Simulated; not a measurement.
**SnH₄Se₄: one molecule under many settings**

How do the results and run time of SnH₄Se₄ respond when the settings are drawn wide?

Computed with an electronic-structure code, Gaussian basis. Level: the settings change from run to run.

## 1. The geometry

The geometry comes from an earlier relaxation with PBE0-D4 in a triple-zeta def2 set; it is a stationary point, not always the lowest conformer. Sn takes a core potential in def2 sets; no spin-orbit term is included.

SMILES `[SeH][Sn]([SeH])([SeH])[SeH]`, 9 atoms, charge 0, spin multiplicity 1.

Atoms are counted from 1 here; the program's logs count them from 0.

Bond lengths: Se1–Sn2 2.524 Å, Se1–H6 1.469 Å, Sn2–Se3 2.524 Å, Sn2–Se4 2.530 Å, Sn2–Se5 2.530 Å, Se3–H7 1.469 Å, Se4–H8 1.470 Å, Se5–H9 1.470 Å. Angles: Sn2–Se1–H6 90.8°, Se1–Sn2–Se3 104.4°, Se1–Sn2–Se4 109.3°, Se1–Sn2–Se5 113.0°, Se3–Sn2–Se4 113.0°, Se3–Sn2–Se5 109.3°, Se4–Sn2–Se5 107.9°, Sn2–Se3–H7 90.8°, Sn2–Se4–H8 90.6°, Sn2–Se5–H9 90.6°.

## 2. BHLYP/def2-SVP

Set apart from the defaults: atoms shaken by 0.08 Å, finite nuclei, D3(BJ) with three-body dispersion, the search for lower states set to off.

in.yaml reads:

```yaml
crystal:
  periodic: [false, false, false]
  atoms:
    - {symbol: Se, position_ang: [-0.543113, 1.302478, -2.315797]}
    - {symbol: Sn, position_ang: [0.286056, 0.044128, -0.317947]}
    - {symbol: Se, position_ang: [2.632358, -0.385282, -0.718248]}
    - {symbol: Se, position_ang: [-1.099047, -1.912067, -0.098654]}
    - {symbol: Se, position_ang: [-0.053691, 1.331558, 1.869490]}
    - {symbol: H, position_ang: [-1.585852, 2.179305, -1.340464]}
    - {symbol: H, position_ang: [2.532907, -1.592328, -0.005868]}
    - {symbol: H, position_ang: [-0.846748, -2.197149, 1.228193]}
    - {symbol: H, position_ang: [-1.416333, 0.923231, 1.922918]}
basis:
  gaussian: {orbitals: def2-SVP, nuclear_model: gaussian}
hamiltonian: {xc: {name: BHLYP}, dispersion: d3bjatm}
scf: {lower_state_search: off}
```

The run is started by

```console
> dft run in.yaml --threads 2 --pin off --events-out ev --progress --plain --max-ram 32768MiB --backend cpu
```

Output:

```text
Functional definition: BHLYP
  name "BHLYP"
  cite "Becke, J. Chem. Phys. 98, 1372 (1993) doi:10.1063/1.464304"
  cite "Becke, Phys. Rev. A 38, 3098 (1988) doi:10.1103/PhysRevA.38.3098"
  cite "Lee, Yang & Parr, Phys. Rev. B 37, 785 (1988) doi:10.1103/PhysRevB.37.785"
  parameter a = 0.5
  exchange = (1 - a)*b88_x + a*exact_x
  correlation = lyp_c
these checks for a lower state are left out or cut short: stability, starts, cluster_reference, orbital_swaps, neighbouring_geometries, increment
1779 factors; integrals over basis functions are off by at most 1.3e-3 eV
mean field evaluation 1: about -267259.7891 eV, gradient 1.7e1 eV
mean field evaluation 2: about -267260.0950 eV, gradient 1.6e1 eV
mean field evaluation 4: about -267260.8443 eV, gradient 5.4e-1 eV
mean field evaluation 8: about -267260.9664 eV, gradient 6.9e-2 eV
mean field evaluation 16: about -267260.9665 eV, gradient 1.8e-5 eV
mean field -267260.96646973 eV, -9821.6593617730 hartree, gradient 4.6e-6 eV, S^2 0.000000; 0 other end points of the search recorded, 0 dependent functions left out
reference -267260.96665814 eV, -9821.6593686968 hartree; 81, 81 occupied and 93, 93 virtual orbitals, 1779 factors
Total energy: -267261.72649443 eV, -9821.6872921657 hartree
Checks for a lower state left out: stability, starts, cluster_reference, orbital_swaps, neighbouring_geometries, increment
```

Run time: 4.9 s. Hardware: 2 threads of AMD EPYC 7R13, shared host.

## 3. RPBE/STO-3G

Set apart from the defaults: unrestricted orbitals, D3(BJ) with three-body dispersion, high accuracy, the search for lower states set to full.

in.yaml reads:

```yaml
crystal:
  periodic: [false, false, false]
  atoms:
    - {symbol: Se, position_ang: [-0.526153, 1.463517, -2.309300]}
    - {symbol: Sn, position_ang: [0.227623, 0.111729, -0.315315]}
    - {symbol: Se, position_ang: [2.674891, -0.331430, -0.746487]}
    - {symbol: Se, position_ang: [-1.149915, -2.005359, -0.170359]}
    - {symbol: Se, position_ang: [-0.025070, 1.354821, 1.873642]}
    - {symbol: H, position_ang: [-1.513722, 2.171334, -1.482796]}
    - {symbol: H, position_ang: [2.591962, -1.610767, -0.028266]}
    - {symbol: H, position_ang: [-0.741520, -2.195179, 1.229300]}
    - {symbol: H, position_ang: [-1.449497, 0.995136, 1.932681]}
basis:
  gaussian: {orbitals: STO-3G}
magnetization: {spin_polarized: true, initial_magnetization: 0}
hamiltonian: {xc: {name: RPBE}, dispersion: d3bjatm}
accuracy: high
scf: {lower_state_search: full}
output: {forces: true}
```

Launched as before.

Output (excerpt; [...] marks lines left out):

```text
Functional definition: RPBE
  name "RPBE"
  cite "Hammer, Hansen & Nørskov, Phys. Rev. B 59, 7413 (1999) doi:10.1103/PhysRevB.59.7413"
  cite "Perdew, Burke & Ernzerhof, Phys. Rev. Lett. 77, 3865 (1996) doi:10.1103/PhysRevLett.77.3865"
[...]
1671 factors; integrals over basis functions are off by at most 2.8e-8 eV
[...]
mean field -420867.08773944 eV, -15466.5802004662 hartree, gradient 8.7e-9 eV, S^2 0.000000; 0 other end points of the search recorded, 0 dependent functions left out
[...]
reference -420867.08774227 eV, -15466.5802005705 hartree; 95, 95 occupied and 8, 8 virtual orbitals, 1671 factors
Total energy: -420870.00768788 eV, -15466.6875065923 hartree
Atom 0 at    -0.526153     1.463517    -2.309300 Å, force     0.204781    -0.316631     0.487314 eV/Å
Atom 1 at     0.227623     0.111729    -0.315315 Å, force     0.136120     0.073060    -0.195493 eV/Å
Atom 2 at     2.674891    -0.331430    -0.746487 Å, force    -0.601409     0.103360     0.080849 eV/Å
Atom 3 at    -1.149915    -2.005359    -0.170359 Å, force     0.306936     0.484999    -0.072527 eV/Å
Atom 4 at    -0.025070     1.354821     1.873642 Å, force     0.095184    -0.269320    -0.503162 eV/Å
Atom 5 at    -1.513722     2.171334    -1.482796 Å, force    -0.105249     0.073178     0.012024 eV/Å
Atom 6 at     2.591962    -1.610767    -0.028266 Å, force     0.054958    -0.099352     0.060005 eV/Å
Atom 7 at    -0.741520    -2.195179     1.229300 Å, force     0.012243    -0.044110     0.098512 eV/Å
Atom 8 at    -1.449497     0.995136     1.932681 Å, force    -0.103564    -0.005184     0.032479 eV/Å
Dipole moment:    -0.275679    -0.148108     0.396712 e Å
```

Wall time 12 s (2 threads of AMD EPYC 7R13, shared host).

Largest force 0.616 eV/Å, dipole 2.43 D, ⟨S²⟩ 0.000.

## 4. PBE/ANO-RCC-VTZP

Options: atoms shaken by 0.15 Å.

in.yaml reads:

```yaml
crystal:
  periodic: [false, false, false]
  atoms:
    - {symbol: Se, position_ang: [-0.577836, 1.546610, -2.242600]}
    - {symbol: Sn, position_ang: [0.145410, 0.485612, -0.343725]}
    - {symbol: Se, position_ang: [2.635331, -0.368064, -0.988285]}
    - {symbol: Se, position_ang: [-1.162662, -1.977052, -0.332151]}
    - {symbol: Se, position_ang: [-0.238434, 1.326307, 1.815497]}
    - {symbol: H, position_ang: [-1.582128, 2.095928, -1.496762]}
    - {symbol: H, position_ang: [2.512328, -1.628960, 0.278988]}
    - {symbol: H, position_ang: [-0.686393, -2.134204, 1.396217]}
    - {symbol: H, position_ang: [-1.429954, 0.977045, 2.059240]}
basis:
  gaussian: {orbitals: ANO-RCC-VTZP}
hamiltonian: {xc: {name: PBE}}
```

The run is started by

```console
> dft run in.yaml --threads 2 --pin off --events-out ev --progress --plain --max-ram 32768MiB --backend cuda --devices 0, --max-vram 18GiB
```

Output:

```text
Functional definition: PBE
  name "PBE"
  cite "Perdew, Burke & Ernzerhof, Phys. Rev. Lett. 77, 3865 (1996) doi:10.1103/PhysRevLett.77.3865"
  parent pbe
  parameter kappa = 0.804
  parameter beta = 0.06672455060314922
  exchange = pbe_x(kappa = kappa, mu = beta*pi^2/3)
  correlation = pbe_c(beta = beta)
2558 factors; their error is unknown
mean field evaluation 1: about -432572.4408 eV, gradient 2.5e1 eV
mean field evaluation 2: about -432571.6876 eV, gradient 3.1e1 eV
mean field evaluation 4: about -432574.2133 eV, gradient 4.8e0 eV
mean field evaluation 8: about -432574.2846 eV, gradient 1.7e-1 eV
mean field evaluation 16: about -432574.1668 eV, gradient 3.1e-4 eV
mean field -432574.16683593 eV, -15896.8074219190 hartree, gradient 5.8e-5 eV, S^2 0.000000; 0 other end points of the search recorded, 0 dependent functions left out
reference -432574.16691153 eV, -15896.8074246973 hartree; 95, 95 occupied and 201, 201 virtual orbitals, 2558 factors
Total energy: -432574.16691153 eV, -15896.8074246973 hartree
Relativity: scalar
```

It took 7 s on 1 × H100 (card shared with other runs) with 2 threads of AMD EPYC 7R13, shared host; peak host memory 1.1 GiB.

## 5. r2SCAN50/x2c-TZVPPall

Set apart from the defaults: coordinates scaled by 1.12.

in.yaml reads:

```yaml
crystal:
  periodic: [false, false, false]
  atoms:
    - {symbol: Se, position_ang: [-0.589292, 1.639139, -2.586416]}
    - {symbol: Sn, position_ang: [0.254937, 0.125137, -0.353152]}
    - {symbol: Se, position_ang: [2.995878, -0.371202, -0.836065]}
    - {symbol: Se, position_ang: [-1.287904, -2.246003, -0.190802]}
    - {symbol: Se, position_ang: [-0.028078, 1.517399, 2.098479]}
    - {symbol: H, position_ang: [-1.695369, 2.431894, -1.660732]}
    - {symbol: H, position_ang: [2.902997, -1.804059, -0.031658]}
    - {symbol: H, position_ang: [-0.830502, -2.458601, 1.376816]}
    - {symbol: H, position_ang: [-1.623437, 1.114552, 2.164602]}
basis:
  gaussian: {orbitals: x2c-TZVPPall}
hamiltonian: {xc: {name: r2SCAN50}}
output: {forces: true}
```

The command is unchanged.

Output (excerpt; [...] marks lines left out):

```text
Functional definition: r2SCAN50
  name "r2SCAN50"
  cite "Bursch, Neugebauer, Ehlert & Grimme, J. Chem. Phys. 156, 134105 (2022) doi:10.1063/5.0086040"
  cite "Furness, Kaplan, Ning, Perdew & Sun, J. Phys. Chem. Lett. 11, 8208 (2020) doi:10.1021/acs.jpclett.0c02405"
  cite "Furness, Kaplan, Ning, Perdew & Sun, J. Phys. Chem. Lett. 11, 9248 (2020) doi:10.1021/acs.jpclett.0c03077"
  parent r2scan
[...]
2157 factors; integrals over basis functions are off by at most 1.1e-3 eV
[...]
mean field -432615.75590314 eV, -15898.3357919489 hartree, gradient 6.1e-5 eV, S^2 0.000000; 0 other end points of the search recorded, 0 dependent functions left out
[...]
reference -432615.75591114 eV, -15898.3357922431 hartree; 95, 95 occupied and 213, 213 virtual orbitals, 2157 factors
Total energy: -432615.75591114 eV, -15898.3357922431 hartree
Relativity: scalar
Atom 0 at    -0.589292     1.639139    -2.586416 Å, force    -1.305269     0.265527     3.244967 eV/Å
Atom 1 at     0.254937     0.125137    -0.353152 Å, force     0.013239     0.007654    -0.018970 eV/Å
Atom 2 at     2.995878    -0.371202    -0.836065 Å, force    -2.169858    -2.124499     1.754374 eV/Å
Atom 3 at    -1.287904    -2.246003    -0.190802 Å, force     1.914427     1.349492     2.586921 eV/Å
Atom 4 at    -0.028078     1.517399     2.098479 Å, force    -2.550869    -1.699981    -1.667888 eV/Å
Atom 5 at    -1.695369     2.431894    -1.660732 Å, force     1.962808    -1.426202    -1.570760 eV/Å
Atom 6 at     2.902997    -1.804059    -0.031658 Å, force     0.096878     2.525684    -1.401938 eV/Å
Atom 7 at    -0.830502    -2.458601     1.376816 Å, force    -0.763474     0.435053    -2.748906 eV/Å
Atom 8 at    -1.623437     1.114552     2.164602 Å, force     2.802117     0.667271    -0.177801 eV/Å
Dipole moment:    -0.128679    -0.069135     0.185183 e Å
```

Run time: 9 s. Hardware: 1 × H100 (card shared with other runs) with 2 threads of AMD EPYC 7R13, shared host; peak host memory 1.1 GiB.

Largest force 3.508 eV/Å, dipole 1.13 D.

(Continued in part 2 of 2.)
